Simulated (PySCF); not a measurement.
**UB3LYP/def2-TZVPP (core potential) run of CaI (SMILES [Ca][I])**

Aim: the vertical ionisation energy of CaI at UB3LYP/def2-TZVPP (core potential), from 2 runs. The job is set up through a Python script.

Program for the calculation: PySCF 2.14.0.

4 further runs of the same task are left out: 1 that didn't finish, 3 set aside as unsound or not needed.

### Step 1. The structure to begin with

CaI has 2 atoms, charge 0, and is taken as a doublet. SMILES: `[Ca][I]`. The shape comes from GFN2-xTB, which is rough for such elements, and wasn't checked as a minimum.

Bond lengths: Ca1–I2 2.927 Å.

### Step 2. The energy at UB3LYP/def2-TZVPP (core potential)

Input file input.py:

```python
from pyscf import gto, dft

mol = gto.Mole()
mol.atom = [
    ('Ca', (0.000000, 0.000000, 0.000000)),
    ('I', (0.000000, 0.000000, 2.927200)),
]
mol.ecp = {'I': 'def2-svp'}
mol.basis = 'def2-tzvpp'
mol.max_memory = 1860
mol.spin = 1
mol.verbose = 4
mol.build()

ks = dft.UKS(mol)
ks.xc = 'b3lyp'
ks.conv_tol = 1e-10
ks.grids.level = 5
ks.kernel()
if not ks.converged:
    ks = ks.newton().run(ks.mo_coeff, ks.mo_occ)

etot = ks.e_tot
print('E(%s) = %.9f' % ('B3LYP', etot))
```

On the command line:

```sh
OMP_NUM_THREADS=1 python input.py
```

Log:

```text
PySCF version 2.14.0

[INPUT] num. atoms = 2
[INPUT] num. electrons = 45
[INPUT] charge = 0
[INPUT] spin (= nelec alpha-beta = 2S) = 1
[INPUT] symmetry False subgroup None
[INPUT] Mole.unit = angstrom
[INPUT] Symbol           X                Y                Z      unit          X                Y                Z       unit  Magmom
[INPUT]  1 Ca     0.000000000000   0.000000000000   0.000000000000 AA    0.000000000000   0.000000000000   0.000000000000 Bohr   0.0
[INPUT]  2 I      0.000000000000   0.000000000000   2.927200000000 AA    0.000000000000   0.000000000000   5.531606311827 Bohr   0.0

nuclear repulsion = 90.3896575088822
number of shells = 30
number of NR pGTOs = 168
number of NR cGTOs = 86
basis = def2-tzvpp
ecp = {'I': 'def2-svp'}

******** <class 'pyscf.dft.uks.UKS'> ********
method = UKS
initial guess = minao
damping factor = 0
level_shift factor = 0
DIIS = <class 'pyscf.scf.diis.CDIIS'>
diis_start_cycle = 1
diis_space = 8
diis_damp = 0
SCF conv_tol = 1e-10
SCF conv_tol_grad = None
SCF max_cycles = 50
direct_scf = True
direct_scf_tol = 1e-13
number electrons alpha = 23  beta = 22
XC library pyscf.dft.libxc version 7.0.0
    S. Lehtola, C. Steigemann, M. J.T. Oliveira, and M. A.L. Marques.,  SoftwareX 7, 1–5 (2018)
XC functionals = b3lyp
    P. J. Stephens, F. J. Devlin, C. F. Chabalowski, and M. J. Frisch.,  J. Phys. Chem. 98, 11623 (1994)
radial grids:
    Treutler-Ahlrichs [JCP 102, 346 (1995); DOI:10.1063/1.469408] (M4) radial grids

becke partition: Becke, JCP 88, 2547 (1988); DOI:10.1063/1.454033
pruning grids: <function nwchem_prune>
grids dens level: 5
symmetrized grids: False
atomic radii adjust function: <function treutler_atomic_radii_adjust>
small_rho_cutoff = 0
Set gradient conv threshold to 1e-05
tot grids = 91560
init E= -933.260721820703
[... the frontier-level lines of each cycle are left out ...]

cycle= 1 E= -973.039899556568  delta_E= -39.8  |g|= 2.52  |ddm|= 13.5



cycle= 2 E= -960.765332723024  delta_E= 12.3  |g|=  3.7  |ddm|= 7.07
cycle= 3 E= -974.476539737364  delta_E= -13.7  |g|= 1.11  |ddm|= 6.31
cycle= 4 E= -975.403682917124  delta_E= -0.927  |g|= 0.407  |ddm|= 4.26
cycle= 5 E= -975.442546509135  delta_E= -0.0389  |g|= 0.26  |ddm|= 0.688
cycle= 6 E= -975.464451481984  delta_E= -0.0219  |g|= 0.0223  |ddm|= 0.192
cycle= 7 E= -975.464878362486  delta_E= -0.000427  |g|= 0.0127  |ddm|= 0.0629
cycle= 8 E= -975.464990491044  delta_E= -0.000112  |g|= 0.00191  |ddm|= 0.0241
cycle= 9 E= -975.464997045465  delta_E= -6.55e-06  |g|= 0.000933  |ddm|= 0.00795
cycle= 10 E= -975.464998383035  delta_E= -1.34e-06  |g|= 0.000245  |ddm|= 0.00301
cycle= 11 E= -975.464998649321  delta_E= -2.66e-07  |g|= 7.71e-05  |ddm|= 0.00187
cycle= 12 E= -975.464998669882  delta_E= -2.06e-08  |g|= 1.38e-05  |ddm|= 0.000617
cycle= 13 E= -975.464998670293  delta_E= -4.11e-10  |g|= 7.57e-06  |ddm|= 8.72e-05
cycle= 14 E= -975.464998670335  delta_E= -4.16e-11  |g|= 1.49e-06  |ddm|= 2.42e-05
Extra cycle  E= -975.464998670335  delta_E=    0  |g|= 1.75e-06  |ddm|= 3.76e-06
converged SCF energy = -975.464998670335  <S^2> = 0.75026195  2S+1 = 2.0002619
E(B3LYP) = -975.464998670
```

Run time: 17 s. Hardware: 1 thread of Arm Neoverse V1, shared host; peak memory 0.41 GiB.

### Step 3. The singlet cation

Input file input.py:

```python
from pyscf import gto, dft

system = gto.M(
    atom=[
    ('Ca', (0.000000, 0.000000, 0.000000)),
    ('I', (0.000000, 0.000000, 2.927200)),
],
    max_memory=1860,
    charge=1,
    verbose=3,
    ecp={'I': 'def2-svp'},
    basis='def2-tzvpp',
)

mf = dft.RKS(system, xc='b3lyp')
mf.conv_tol = 1e-10
mf.grids.level = 5
mf.kernel()
if not mf.converged:
    mf = mf.newton().run(mf.mo_coeff, mf.mo_occ)

e_tot = mf.e_tot
print('E = %.10f Eh' % e_tot)
```

On the command line:

```sh
OMP_NUM_THREADS=1 python input.py
```

Log:

```text
converged SCF energy = -975.235925880327
E = -975.2359258803 Eh
```

It took 9 s on 1 thread of Arm Neoverse V1, shared host; peak memory 0.4 GiB.

### Step 4. Summary of results

At UB3LYP/def2-TZVPP (core potential):

| quantity | value |
| --- | --- |
| doublet CaI: total energy | -975.46500 Eh |
| doublet CaI: dipole moment | 5.04 D |
| doublet CaI: HOMO energy (highest over α and β) | -4.50 eV |
| doublet CaI: LUMO energy (lowest over α and β) | -2.78 eV |
| doublet CaI: ⟨S²⟩ | 0.750 |
| singlet cation: total energy | -975.23593 Eh |
| singlet cation: HOMO energy | -10.82 eV |
| singlet cation: LUMO energy | -7.87 eV |
| singlet cation: HOMO–LUMO gap | 2.95 eV |
| vertical ionisation energy (to the singlet cation) | 6.233 eV |

The vertical ionisation energy comes to 6.23 eV (144 kcal/mol). Only the singlet of the ionised species was computed; a triplet could lie lower.
